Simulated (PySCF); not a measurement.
**Ways to converge the SCF of BeSb (quartet)**

Aim: find out which solver settings change the answer for BeSb (quartet).

Program: PySCF 2.14.0. Level of theory: each script names its method and basis. These are calculated values, not measurements.

5 further runs of the same task are left out: 5 that didn't finish.

## (1) Starting geometry

BeSb (quartet): 2 atoms, charge 0, spin multiplicity 4.

Bond lengths: Be1–Sb2 2.325 Å.

## (2) The base run

The input, input.py:

```python
from pyscf import gto, dft

mol = gto.M(
    atom='Be 0 0 0; Sb 0 0 2.325',
    basis='sbkjc',
    ecp={'Be': 'sbkjc', 'Sb': 'sbkjc'},
    charge=0,
    spin=3,
    symmetry=True,
    verbose=4,
)
mf = dft.UKS(mol, xc='camb3lyp')
mf.kernel()
mf.dip_moment()
print('orbital energies (hartree):', [e[max(0, n-3):n+3].round(4) for e, n in zip(mf.mo_energy, mol.nelec)])
```

Command:

```sh
> python input.py
```

Its log is not repeated here.

Base result: E(SCF) = -6.413462 Eh, 9 cycles, ⟨S²⟩ = 3.755, μ = 0.13 D.

The bond length is a typed value, not an optimised one. The quartet is typed in the script; nothing here shows that it is the ground state.

## (3) Smearing width 0.05 hartree

Run 1 changes smearing width: none → 0.05 hartree.

Changes to input.py since step 2:

```diff
@@ -1,2 +1,2 @@
-from pyscf import gto, dft
+from pyscf import gto, dft, scf
 
@@ -12,2 +12,3 @@
 mf = dft.UKS(mol, xc='camb3lyp')
+mf = scf.addons.smearing_(mf, sigma=0.05, method='fermi')
 mf.kernel()
```

Command:

```sh
> python input.py
```

The program printed:

```text
PySCF version 2.14.0

[INPUT] verbose = 4
[INPUT] num. atoms = 2
[INPUT] num. electrons = 7
[INPUT] charge = 0
[INPUT] spin (= nelec alpha-beta = 2S) = 3
[INPUT] symmetry True subgroup None
[INPUT] Mole.unit = angstrom
[INPUT] Symbol           X                Y                Z      unit          X                Y                Z       unit  Magmom
[INPUT]  1 Be     0.000000000000   0.000000000000   0.000000000000 AA    0.000000000000   0.000000000000   0.000000000000 Bohr   0.0
[INPUT]  2 Sb     0.000000000000   0.000000000000   2.325000000000 AA    0.000000000000   0.000000000000   4.393613239614 Bohr   0.0

nuclear repulsion = 2.27603101470968
point group symmetry = Coov
symmetry origin: [0.         0.         4.07407773]
symmetry axis x: [1. 0. 0.]
symmetry axis y: [0. 1. 0.]
symmetry axis z: [0. 0. 1.]
num. orbitals of irrep A1 = 8
num. orbitals of irrep E1x = 4
num. orbitals of irrep E1y = 4
number of shells = 8
number of NR pGTOs = 36
number of NR cGTOs = 16
basis = sbkjc
ecp = {'Be': 'sbkjc', 'Sb': 'sbkjc'}

******** <class 'pyscf.scf.smearing.SmearingSymAdaptedUKS'> ********
method = SmearingSymAdaptedUKS
initial guess = minao
damping factor = 0
level_shift factor = 0
DIIS = <class 'pyscf.scf.diis.CDIIS'>
diis_start_cycle = 1
diis_space = 8
diis_damp = 0
SCF conv_tol = 1e-09
SCF conv_tol_grad = None
SCF max_cycles = 50
direct_scf = True
direct_scf_tol = 1e-13
number electrons alpha = 5  beta = 2
XC library pyscf.dft.libxc version 7.0.0
    S. Lehtola, C. Steigemann, M. J.T. Oliveira, and M. A.L. Marques.,  SoftwareX 7, 1–5 (2018)
XC functionals = camb3lyp
    T. Yanai, D. P. Tew, and N. C. Handy.,  Chem. Phys. Lett. 393, 51 (2004)
radial grids:
    Treutler-Ahlrichs [JCP 102, 346 (1995); DOI:10.1063/1.469408] (M4) radial grids

becke partition: Becke, JCP 88, 2547 (1988); DOI:10.1063/1.454033
pruning grids: <function nwchem_prune>
grids dens level: 3
symmetrized grids: True
atomic radii adjust function: <function treutler_atomic_radii_adjust>
small_rho_cutoff = 0
Freeze 0 electrons in irreps []
    7 free electrons in irreps A1 E1x E1y
Set gradient conv threshold to 3.16228e-05
tot grids = 35680
init E= -6.20616926142921
    sigma = 0.05  Optimized mu = -0.116572267616  entropy = 5.36538227624
    Total E(T) = -6.2043471474129  Free energy = -6.47261626122471  E0 = -6.3384817043188
cycle= 1 E= -6.2043471474129  delta_E= 0.00182  |g|= 0.123  |ddm|= 1.58
    sigma = 0.05  Optimized mu = -0.204065217985  entropy = 4.59140070587
    Total E(T) = -6.25219807104743  Free energy = -6.48176810634089  E0 = -6.36698308869416
cycle= 2 E= -6.25219807104743  delta_E= -0.0479  |g|= 0.128  |ddm|= 0.478
    sigma = 0.05  Optimized mu = -0.184987700963  entropy = 5.01494619707
    Total E(T) = -6.24024180899589  Free energy = -6.49098911884942  E0 = -6.36561546392265
cycle= 3 E= -6.24024180899589  delta_E= 0.012  |g|= 0.0505  |ddm|= 0.174
    sigma = 0.05  Optimized mu = -0.180017846507  entropy = 4.93315994747
    Total E(T) = -6.24600669931684  Free energy = -6.49266469669018  E0 = -6.36933569800351
cycle= 4 E= -6.24600669931684  delta_E= -0.00576  |g|= 0.00712  |ddm|= 0.069
    sigma = 0.05  Optimized mu = -0.181162584929  entropy = 4.94171366575
    Total E(T) = -6.24568302957012  Free energy = -6.49276871285777  E0 = -6.36922587121395
cycle= 5 E= -6.24568302957012  delta_E= 0.000324  |g|= 0.00355  |ddm|= 0.0331
    sigma = 0.05  Optimized mu = -0.181038938313  entropy = 4.93803407972
    Total E(T) = -6.24587677996499  Free energy = -6.49277848395116  E0 = -6.36932763195807
cycle= 6 E= -6.24587677996499  delta_E= -0.000194  |g|= 0.00034  |ddm|= 0.00539
    sigma = 0.05  Optimized mu = -0.181060738458  entropy = 4.9383023914
    Total E(T) = -6.24586349118178  Free energy = -6.49277861075154  E0 = -6.36932105096666
cycle= 7 E= -6.24586349118178  delta_E= 1.33e-05  |g|= 8.8e-05  |ddm|= 0.000871
    sigma = 0.05  Optimized mu = -0.181062548251  entropy = 4.9383087194
    Total E(T) = -6.24586318093384  Free energy = -6.49277861690375  E0 = -6.3693208989188
cycle= 8 E= -6.24586318093384  delta_E= 3.1e-07  |g|= 2.71e-05  |ddm|= 0.000132
    sigma = 0.05  Optimized mu = -0.181063589118  entropy = 4.93831941882
    Total E(T) = -6.2458626465849  Free energy = -6.49277861752593  E0 = -6.36932063205542
cycle= 9 E= -6.2458626465849  delta_E= 5.34e-07  |g|= 3.35e-06  |ddm|= 4.22e-05
    sigma = 0.05  Optimized mu = -0.181063711734  entropy = 4.93832672733
    Total E(T) = -6.24586228117577  Free energy = -6.49277861754238  E0 = -6.36932044935907
cycle= 10 E= -6.24586228117577  delta_E= 3.65e-07  |g|= 3.54e-08  |ddm|= 9.73e-06
    sigma = 0.05  Optimized mu = -0.181063713793  entropy = 4.93832682537
    Total E(T) = -6.24586227627379  Free energy = -6.49277861754239  E0 = -6.36932044690809
cycle= 11 E= -6.24586227627379  delta_E= 4.9e-09  |g|= 2.91e-08  |ddm|= 2.15e-07
    sigma = 0.05  Optimized mu = -0.181063712016  entropy = 4.93832676199
    Total E(T) = -6.24586227944289  Free energy = -6.49277861754239  E0 = -6.36932044849264
cycle= 12 E= -6.24586227944289  delta_E= -3.17e-09  |g|= 2.6e-08  |ddm|= 1.53e-07
    sigma = 0.05  Optimized mu = -0.181063712547  entropy = 4.93832677946
    Total E(T) = -6.24586227856956  Free energy = -6.49277861754238  E0 = -6.36932044805597
cycle= 13 E= -6.24586227856956  delta_E= 8.73e-10  |g|= 1.31e-08  |ddm|= 2.78e-08
    sigma = 0.05  Optimized mu = -0.181063713117  entropy = 4.93832671566
    Total E(T) = -6.24586228175933  Free energy = -6.49277861754239  E0 = -6.36932044965086
Extra cycle  E= -6.24586228175933  delta_E= -3.19e-09  |g|= 1.99e-08  |ddm|= 3.38e-08
converged SCF energy = -6.24586228175933  <S^2> = -1.0658141e-14  2S+1 = 1
Dipole moment(X, Y, Z, Debye):  0.00000,  0.00000, -1.28523
orbital energies (hartree): [array([-0.203 , -0.203 , -0.1282, -0.0091, -0.0091,  0.0617]), array([-0.5964, -0.3298, -0.203 , -0.203 , -0.1282])]
```

Run time: 3.9 s. Hardware: 1 thread, shared host.

Result: E(SCF) = -6.245862 Eh, 13 cycles, ⟨S²⟩ = 0.000, μ = 1.29 D.

Smearing with one chemical potential does not keep the typed spin. The energy is that at the smeared occupations, without the entropy term. Smearing with one chemical potential need not keep the typed spin, and ⟨S²⟩ has no meaning at fractional occupations. Both spins end with the same levels: the smearing has lost the typed open shell.

## (4) Level shift 1 hartree

Run 2 changes level shift: none → 1 hartree.

Changes to input.py since step 2:

```diff
@@ -12,2 +12,3 @@
 mf = dft.UKS(mol, xc='camb3lyp')
+mf.level_shift = 1.0
 mf.kernel()
```

Command:

```sh
> python input.py
```

The program printed, cut to the lines that bear on the results:

```text
[lines on the frontier levels of each cycle are left out]
[... 28 set-up lines left out, the same as in an earlier log ...]
******** <class 'pyscf.dft.uks_symm.SymAdaptedUKS'> ********
method = SymAdaptedUKS
[... 2 set-up lines left out, the same as in an earlier log ...]
level_shift factor = 1.0
[... 27 set-up lines left out, the same as in an earlier log ...]
init E= -6.20616926142921

cycle= 1 E= -6.34355527692786  delta_E= -0.137  |g|= 0.159  |ddm|= 1.74
cycle= 2 E= -6.3693124009962  delta_E= -0.0258  |g|= 0.108  |ddm|= 0.305
cycle= 3 E= -6.38440260581255  delta_E= -0.0151  |g|= 0.079  |ddm|= 0.212
cycle= 4 E= -6.39469547321168  delta_E= -0.0103  |g|= 0.0582  |ddm|= 0.197
cycle= 5 E= -6.40162947475708  delta_E= -0.00693  |g|= 0.0435  |ddm|= 0.184
cycle= 6 E= -6.40619613151193  delta_E= -0.00457  |g|= 0.0326  |ddm|= 0.162
cycle= 7 E= -6.40883810047082  delta_E= -0.00264  |g|= 0.0255  |ddm|= 0.119
cycle= 8 E= -6.41060255701986  delta_E= -0.00176  |g|= 0.02  |ddm|= 0.0975
cycle= 9 E= -6.41166939196133  delta_E= -0.00107  |g|= 0.0159  |ddm|= 0.0745
cycle= 10 E= -6.41235553149587  delta_E= -0.000686  |g|= 0.0126  |ddm|= 0.0589
[... 18 lines of further cycles left out ...]
cycle= 29 E= -6.41346152742959  delta_E= -7.36e-08  |g|= 0.000139  |ddm|= 0.000442
cycle= 30 E= -6.41346157280177  delta_E= -4.54e-08  |g|= 0.000109  |ddm|= 0.000344
cycle= 31 E= -6.41346160079762  delta_E= -2.8e-08  |g|= 8.59e-05  |ddm|= 0.000268
cycle= 32 E= -6.4134616180595  delta_E= -1.73e-08  |g|= 6.77e-05  |ddm|= 0.000209
cycle= 33 E= -6.413461628708  delta_E= -1.06e-08  |g|= 5.33e-05  |ddm|= 0.000163
cycle= 34 E= -6.41346163526969  delta_E= -6.56e-09  |g|= 4.19e-05  |ddm|= 0.000127
cycle= 35 E= -6.41346163932076  delta_E= -4.05e-09  |g|= 3.3e-05  |ddm|= 9.89e-05
cycle= 36 E= -6.41346164181869  delta_E= -2.5e-09  |g|= 2.6e-05  |ddm|= 7.72e-05
cycle= 37 E= -6.41346164336178  delta_E= -1.54e-09  |g|= 2.04e-05  |ddm|= 6.02e-05
cycle= 38 E= -6.41346164431578  delta_E= -9.54e-10  |g|= 1.61e-05  |ddm|= 4.69e-05
Extra cycle  E= -6.41346164551116  delta_E= -1.2e-09  |g|= 7.43e-06  |ddm|= 8.86e-05
converged SCF energy = -6.41346164551116  <S^2> = 3.7550485  2S+1 = 4.0025235
Dipole moment(X, Y, Z, Debye):  0.00000,  0.00000, -0.13075
orbital energies (hartree): [array([-0.2867, -0.2867, -0.2384, -0.0044, -0.0044,  0.0673]), array([-0.5508, -0.307 , -0.0896, -0.0896, -0.0358])]
```

It took 6.7 s on 1 thread, shared host.

Outcome: E(SCF) = -6.413462 Eh (no change), 38 cycles, ⟨S²⟩ = 3.755, μ = 0.13 D.

## (5) Cycle limit 200

Run 3 changes cycle limit: 50 → 200.

Changes to input.py since step 2:

```diff
@@ -12,2 +12,3 @@
 mf = dft.UKS(mol, xc='camb3lyp')
+mf.max_cycle = 200
 mf.kernel()
```

Command:

```sh
> python input.py
```

The program printed, cut to the lines that bear on the results:

```text
[lines on the frontier levels of each cycle are left out]
[... 39 set-up lines left out, the same as in an earlier log ...]
SCF max_cycles = 200
[... 20 set-up lines left out, the same as in an earlier log ...]
init E= -6.20616926142921

cycle= 1 E= -6.38333969977631  delta_E= -0.177  |g|= 0.101  |ddm|= 1.77
cycle= 2 E= -6.40841832811902  delta_E= -0.0251  |g|= 0.0404  |ddm|= 0.452
cycle= 3 E= -6.4120889464876  delta_E= -0.00367  |g|= 0.0159  |ddm|= 0.257
cycle= 4 E= -6.41327599275532  delta_E= -0.00119  |g|= 0.00576  |ddm|= 0.14
cycle= 5 E= -6.41344479509142  delta_E= -0.000169  |g|= 0.00171  |ddm|= 0.062
cycle= 6 E= -6.41346070767768  delta_E= -1.59e-05  |g|= 0.000435  |ddm|= 0.0156
cycle= 7 E= -6.41346163029972  delta_E= -9.23e-07  |g|= 7.43e-05  |ddm|= 0.00452
cycle= 8 E= -6.41346164547402  delta_E= -1.52e-08  |g|= 8.61e-06  |ddm|= 0.000737
cycle= 9 E= -6.41346164585703  delta_E= -3.83e-10  |g|= 1.47e-06  |ddm|= 9.61e-05
Extra cycle  E= -6.41346164586548  delta_E= -8.45e-12  |g|= 6.43e-07  |ddm|= 1.2e-05
converged SCF energy = -6.41346164586548  <S^2> = 3.7550469  2S+1 = 4.0025226
Dipole moment(X, Y, Z, Debye):  0.00000,  0.00000, -0.13077
orbital energies (hartree): [array([-0.2867, -0.2867, -0.2385, -0.0044, -0.0044,  0.0673]), array([-0.5508, -0.307 , -0.0896, -0.0896, -0.0358])]
```

Wall time 2.8 s (1 thread, shared host).

Result: E(SCF) = -6.413462 Eh (no change), 9 cycles, ⟨S²⟩ = 3.755, μ = 0.13 D.

## (6) Convergence threshold 1e-05 hartree

Run 4 changes convergence threshold: default → 1e-05 hartree.

Changes to input.py since step 2:

```diff
@@ -12,2 +12,3 @@
 mf = dft.UKS(mol, xc='camb3lyp')
+mf.conv_tol = 1e-05
 mf.kernel()
```

Command:

```sh
> python input.py
```

The program printed, cut to the lines that bear on the results:

```text
[lines on the frontier levels of each cycle are left out]
[... 37 set-up lines left out, the same as in an earlier log ...]
SCF conv_tol = 1e-05
[... 20 set-up lines left out, the same as in an earlier log ...]
Set gradient conv threshold to 0.00316228
[... 1 set-up line left out, the same as in an earlier log ...]
init E= -6.20616926142921

cycle= 1 E= -6.38333969977631  delta_E= -0.177  |g|= 0.101  |ddm|= 1.77
cycle= 2 E= -6.40841832811902  delta_E= -0.0251  |g|= 0.0404  |ddm|= 0.452
cycle= 3 E= -6.4120889464876  delta_E= -0.00367  |g|= 0.0159  |ddm|= 0.257
cycle= 4 E= -6.41327599275532  delta_E= -0.00119  |g|= 0.00576  |ddm|= 0.14
cycle= 5 E= -6.41344479509142  delta_E= -0.000169  |g|= 0.00171  |ddm|= 0.062
cycle= 6 E= -6.41346070767768  delta_E= -1.59e-05  |g|= 0.000435  |ddm|= 0.0156
cycle= 7 E= -6.41346163029972  delta_E= -9.23e-07  |g|= 7.43e-05  |ddm|= 0.00452
Extra cycle  E= -6.413461643197  delta_E= -1.29e-08  |g|= 2.57e-05  |ddm|= 0.000526
converged SCF energy = -6.413461643197  <S^2> = 3.7550538  2S+1 = 4.0025261
Dipole moment(X, Y, Z, Debye):  0.00000,  0.00000, -0.13113
orbital energies (hartree): [array([-0.2867, -0.2867, -0.2385, -0.0044, -0.0044,  0.0673]), array([-0.5508, -0.307 , -0.0896, -0.0896, -0.0358])]
```

It took 1.9 s on 1 thread, shared host.

This run: E(SCF) = -6.413462 Eh (no change), 7 cycles, ⟨S²⟩ = 3.755, μ = 0.13 D.

## (7) Damping 0.95

Run 5 changes damping: none → 0.95.

Changes to input.py since step 2:

```diff
@@ -12,2 +12,4 @@
 mf = dft.UKS(mol, xc='camb3lyp')
+mf.damp = 0.95
+mf.diis_start_cycle = 8
 mf.kernel()
```

Command:

```sh
> python input.py
```

The program printed, cut to the lines that bear on the results:

```text
[lines on the frontier levels of each cycle are left out]
[... 31 set-up lines left out, the same as in an earlier log ...]
damping factor = 0.95
[... 2 set-up lines left out, the same as in an earlier log ...]
diis_start_cycle = 8
[... 25 set-up lines left out, the same as in an earlier log ...]
init E= -6.20616926142921

cycle= 1 E= -6.38333969977631  delta_E= -0.177  |g|= 0.101  |ddm|= 1.77

cycle= 2 E= -6.38642980136618  delta_E= -0.00309  |g|= 0.0947  |ddm|= 0.0297

cycle= 3 E= -6.38908602231621  delta_E= -0.00266  |g|= 0.0887  |ddm|= 0.028

cycle= 4 E= -6.3913867936768  delta_E= -0.0023  |g|= 0.0833  |ddm|= 0.0264

cycle= 5 E= -6.39339343980462  delta_E= -0.00201  |g|= 0.0785  |ddm|= 0.0251

cycle= 6 E= -6.39515452494993  delta_E= -0.00176  |g|= 0.0741  |ddm|= 0.0238

cycle= 7 E= -6.39670893405145  delta_E= -0.00155  |g|= 0.07  |ddm|= 0.0227
cycle= 8 E= -6.41038049113304  delta_E= -0.0137  |g|= 0.0284  |ddm|= 0.349
cycle= 9 E= -6.41269558653989  delta_E= -0.00232  |g|= 0.0118  |ddm|= 0.203
cycle= 10 E= -6.41328452739434  delta_E= -0.000589  |g|= 0.00604  |ddm|= 0.0801
cycle= 11 E= -6.4134517747156  delta_E= -0.000167  |g|= 0.00135  |ddm|= 0.0657
cycle= 12 E= -6.41346098082992  delta_E= -9.21e-06  |g|= 0.000365  |ddm|= 0.0114
cycle= 13 E= -6.41346163750526  delta_E= -6.57e-07  |g|= 5.04e-05  |ddm|= 0.00374
cycle= 14 E= -6.41346164570944  delta_E= -8.2e-09  |g|= 6.33e-06  |ddm|= 0.000459
cycle= 15 E= -6.41346164586067  delta_E= -1.51e-10  |g|= 1.26e-06  |ddm|= 8.2e-05
Extra cycle  E= -6.41346164586608  delta_E= -5.41e-12  |g|= 5.57e-07  |ddm|= 5.55e-06
converged SCF energy = -6.41346164586608  <S^2> = 3.7550469  2S+1 = 4.0025227
Dipole moment(X, Y, Z, Debye):  0.00000,  0.00000, -0.13076
orbital energies (hartree): [array([-0.2867, -0.2867, -0.2385, -0.0044, -0.0044,  0.0673]), array([-0.5508, -0.307 , -0.0896, -0.0896, -0.0358])]
```

Wall time 3.7 s (1 thread, shared host).

Result: E(SCF) = -6.413462 Eh (no change), 15 cycles, ⟨S²⟩ = 3.755, μ = 0.13 D.

The script also starts DIIS later, which adds to the count of cycles.

## (8) Side by side

| run | E(SCF) (hartree) | from base (eV) | cycles | gap, α spin (eV) | SCF dipole (D) |
| --- | --- | --- | --- | --- | --- |
| base | -6.413462 | 0 | 9 | 6.37 | 0.13 |
| smearing width 0.05 hartree | -6.245862 | not comparable | 13 | n/a | 1.29 |
| level shift 1 hartree | -6.413462 | 0.0000 | 38 | 6.37 | 0.13 |
| cycle limit 200 | -6.413462 | 0.0000 | 9 | 6.37 | 0.13 |
| convergence threshold 1e-05 hartree | -6.413462 | 0.0000 | 7 | 6.37 | 0.13 |
| damping 0.95 | -6.413462 | 0.0000 | 15 | 6.37 | 0.13 |

Wall time on 1 thread, shared host, start-up included: base 2.3 s; smearing width 0.05 hartree 3.9 s; level shift 1 hartree 6.7 s; cycle limit 200 2.8 s; convergence threshold 1e-05 hartree 1.9 s; damping 0.95 3.7 s.

Distance from each run's final energy (log10 hartree) by cycle:

| run | cycle 1 | cycle 2 | cycle 3 | cycle 5 | cycle 8 | cycle 12 |
| --- | --- | --- | --- | --- | --- | --- |
| base | -1.5 | -2.3 | -2.9 | -4.8 | -9.4 | done |
| smearing width 0.05 hartree | -1.4 | -2.2 | -2.3 | -3.7 | -6.0 | -8.6 |
| level shift 1 hartree | -1.2 | -1.4 | -1.5 | -1.9 | -2.5 | -3.4 |
| cycle limit 200 | -1.5 | -2.3 | -2.9 | -4.8 | -9.4 | done |
| convergence threshold 1e-05 hartree | -1.5 | -2.3 | -2.9 | -4.8 | done | done |
| damping 0.95 | -1.5 | -1.6 | -1.6 | -1.7 | -2.5 | -6.2 |

In words: No change of the SCF energy comes from level shift 1 hartree or cycle limit 200 or convergence threshold 1e-05 hartree or damping 0.95. The base needs 9 cycles and the run with level shift 1 hartree needs 38.
